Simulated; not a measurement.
# CO on a W(110) slab cut from the Fm-3m phase: a line through a two-coordinate scan

One line of a two-coordinate grid on CO on a W(110) slab cut from the Fm-3m phase (16 atoms of substrate and one adsorbate in a 2 × 2 cell): position of O17 along the second surface vector, from above W13 is varied, at position of O17 along the first surface vector, from above W13 = 0.000.

Program: an electronic-structure code. Level of theory: DFT PBE+D3(BJ), scalar-relativistic, plane waves, PAW. These are calculated values, not measurements.

3 further runs of the same task are left out: 3 set aside as unsound or not needed. Runs told in other sessions of the task aren't counted.

### Step 1. The system as given

The structure is orthorhombic, space group Pmm2 (No. 25). Conventional cell: a = 5.664 Å, b = 8.011 Å, c = 23.129 Å, α = 90.00°, β = 90.00°, γ = 90.00°. W (site symmetry 1) has 7 W at 2.83 to 2.84 Å in its first shell of neighbours. Around W (site symmetry mm2) lie 11 W at 2.56 to 2.84 Å. Around W (site symmetry 1) lie 11 W at 2.70 to 2.84 Å. Around W (site symmetry mm2) lie 7 W at 2.56 to 2.83 Å. Only part of the 12 independent sites is listed.

As a file:

```
CELL_PARAMETERS angstrom
5.66442 0.00000 0.00000
0.00000 8.01069 0.00000
0.00000 0.00000 23.12931
ATOMIC_POSITIONS crystal
W 0.25000 0.25000 0.17294
W 0.25000 0.75000 0.17294
W 0.75000 0.25000 0.17294
W 0.75000 0.75000 0.17294
W 0.00000 0.00000 0.23417
W 0.00000 0.50000 0.23417
W 0.50000 0.00000 0.23417
W 0.50000 0.50000 0.23417
W 0.25000 0.25000 0.29589
W 0.25000 0.75000 0.29589
W 0.75000 0.25000 0.29589
W 0.75000 0.75000 0.29589
W 0.00000 0.00000 0.34499
W 0.00000 0.50000 0.34499
W 0.50000 0.00000 0.34499
W 0.50000 0.50000 0.34499
O 0.00000 0.00000 0.47902
C 0.00000 0.00000 0.52874
```

This is the geometry of the first run shown, built on a cell relaxed beforehand with the same method.

### Step 2. Plan of the line

Atoms count from 1 in the order of the input.

CO (O end down) is moved over the surface cell at a fixed height above a rigid substrate; the origin of the map has the adsorbate above W13; the height is held at 3.10 Å.

The axes are (1) position of O17 along the first surface vector, from above W13: 6 values from 0.000 to 0.833, periodic; (2) position of O17 along the second surface vector, from above W13: 10 values from 0.0 to 0.9, periodic.

Nothing else is relaxed. Points are written as (first, second).

The two vectors of the plane (Å): (2.832, 0.000, 0.000); (0.000, 4.005, 0.000).

### Step 3. Grid point (0/6, 0/10) of the map's two axes

A dipole layer in the vacuum cancels the field that periodic copies would set up if the slab's two faces differ.

Contents of input.yaml:

```yaml
crystal:
  lattice:
    - [5.6644156871, 0.0, 0.0]
    - [0.0, 8.0106934876, 0.0]
    - [0.0, 0.0, 23.1293120026]
  atoms:
    - { symbol: W, position: [0.25, 0.25, 0.1729407256] }
    - { symbol: W, position: [0.25, 0.75, 0.1729407256] }
    - { symbol: W, position: [0.75, 0.25, 0.1729407256] }
    - { symbol: W, position: [0.75, 0.75, 0.1729407256] }
    - { symbol: W, position: [0.0, 0.0, 0.2341662355] }
    - { symbol: W, position: [0.0, 0.5, 0.2341662355] }
    - { symbol: W, position: [0.5, 0.0, 0.2341662355] }
    - { symbol: W, position: [0.5, 0.5, 0.2341662355] }
    - { symbol: W, position: [0.25, 0.25, 0.2958933524] }
    - { symbol: W, position: [0.25, 0.75, 0.2958933524] }
    - { symbol: W, position: [0.75, 0.25, 0.2958933524] }
    - { symbol: W, position: [0.75, 0.75, 0.2958933524] }
    - { symbol: W, position: [0.0, 0.0, 0.3449870018] }
    - { symbol: W, position: [0.0, 0.5, 0.3449870018] }
    - { symbol: W, position: [0.5, 0.0, 0.3449870018] }
    - { symbol: W, position: [0.5, 0.5, 0.3449870018] }
    - { symbol: O, position: [0.0, 0.0, 0.4790160642] }
    - { symbol: C, position: [0.0, 0.0, 0.5287365228] }
basis:
  ecutwfc: 420
kpoints:
  mp_grid: { grid: [5, 4, 1] }
hamiltonian:
  xc: pbe
  pseudopotentials: { kind: paw, paw: { folder: soft_1 } }
  dispersion: d3bj
scf:
  occupations: { method: gaussian, width: 0.1 }
output:
  forces: true
  eigenvalues: true
efield:
  axis: 3
  dipole_correction: true
  ramp_width: 0.04
```

On the command line:

```console
dft run input.yaml --threads 4 --pin off --max-ram 12288MiB --backend cpu --events-out ev --progress --plain --runs-dir out
```

The program printed, shortened:

```text
Warning: RAYON_NUM_THREADS=4 ignored (pool sized by the plan → 4); use --threads N
[...]
Pseudopotentials: kind: paw
Pseudopotential: W, paw, valence charge 14, recommended cutoff 420 eV (normal), <dir>
Pseudopotential: O, paw, valence charge 6, recommended cutoff 420 eV (normal), <dir>
Pseudopotential: C, paw, valence charge 4, recommended cutoff 420 eV (normal), <dir>
Functional definition: PBE
[...]
Crystal: 18 atoms, lattice volume = 1049.513 Å³
Basis set: ecut = 420 eV, 20545 PW (Γ), exchange–correlation on 80×108×320 points (8 copies of the dense FFT grid, shifted against one another)
Bands: 141, of which v1, the nominal top of the filled ones, is band 117 counted from 1 (116 counted from 0)
Symmetry: 4 space group operations
[...]
Fermi energy:    2.492451 eV
Dipole field:    D = -0.002659 V/Å  (p = -0.015421 e·Å, saw-weighted, corrected)
Work function:   Φ+ = 4.1707 eV   Φ− = 4.1092 eV
Levels:          The Fermi level and band energies are counted from a zero that moves with the ramp; work functions are not
[...]
--- Forces (eV/Å), atoms counted from 1 ---
  atom   1  W     -0.00196975     0.00370878     1.99324498
  atom   2  W     -0.00196975    -0.00370878     1.99324498
  atom   3  W      0.00196975     0.00370878     1.99324498
  atom   4  W      0.00196975    -0.00370878     1.99324498
  atom   5  W      0.00000000     0.00000000    -2.13400470
  atom   6  W      0.00000000     0.00000000    -2.02409377
  atom   7  W      0.00000000     0.00000000    -2.02418929
  atom   8  W      0.00000000     0.00000000    -2.05932640
[...]
--- Band table (eV; the first three rows and the last of 9) ---
[...]
```

Wall time 28 s (4 threads of Intel Xeon 6975P-C (Granite Rapids), shared host); peak memory 3.1 GiB.

Read from this run: work function 4.17 eV (top face), 4.11 eV (bottom face); dipole along +c -0.015 e·Å per cell.

### Step 4. Grid point (0/6, 1/10) of the map's two axes

input.yaml, as its differences from that of step 3:

```diff
@@ -22,4 +22,4 @@
     - { symbol: W, position: [0.5, 0.5, 0.3449870018] }
-    - { symbol: O, position: [0.0, 0.0, 0.4790160642] }
-    - { symbol: C, position: [0.0, 0.0, 0.5287365228] }
+    - { symbol: O, position: [0.0, 0.05, 0.4790160642] }
+    - { symbol: C, position: [0.0, 0.05, 0.5287365228] }
 basis:
```

On the command line:

```console
dft run input.yaml --threads 4 --pin off --max-ram 12288MiB --backend cpu --events-out ev --progress --plain --runs-dir out
```

The program printed, shortened:

```text
[...]
SCF converged after 14 iterations
Free energy (F): -166973.429500 eV
[...]
E sigma→0 (E₀):  -166973.376807 eV
Entropy (-TS):   -0.105385 eV (-5.855 meV/atom)
Fermi energy:    2.485544 eV
Dipole field:    D = -0.003438 V/Å  (p = -0.019939 e·Å, saw-weighted, corrected)
Work function:   Φ+ = 4.1885 eV   Φ− = 4.1090 eV
[...]
  atom   2  W     -0.00179574    -0.00233849     1.99039629
  atom   3  W     -0.00062936     0.00430012     1.99537682
  atom   4  W      0.00179574    -0.00233849     1.99039629
  atom   5  W      0.00000000     0.00388585    -2.12164902
  atom   6  W      0.00000000    -0.00160532    -2.02566130
  atom   7  W      0.00000000     0.00250531    -2.02568486
  atom   8  W      0.00000000     0.00522881    -2.05893191
[...]
--- Band table (eV; the first three rows and the last of 9) ---
[...]
```

Run time: 28 s. Hardware: 4 threads of Intel Xeon 6975P-C (Granite Rapids), shared host; peak memory 3 GiB.

This gives work function 4.19 eV (top face), 4.11 eV (bottom face); dipole along +c -0.020 e·Å per cell.

[end of part 1 of 4]
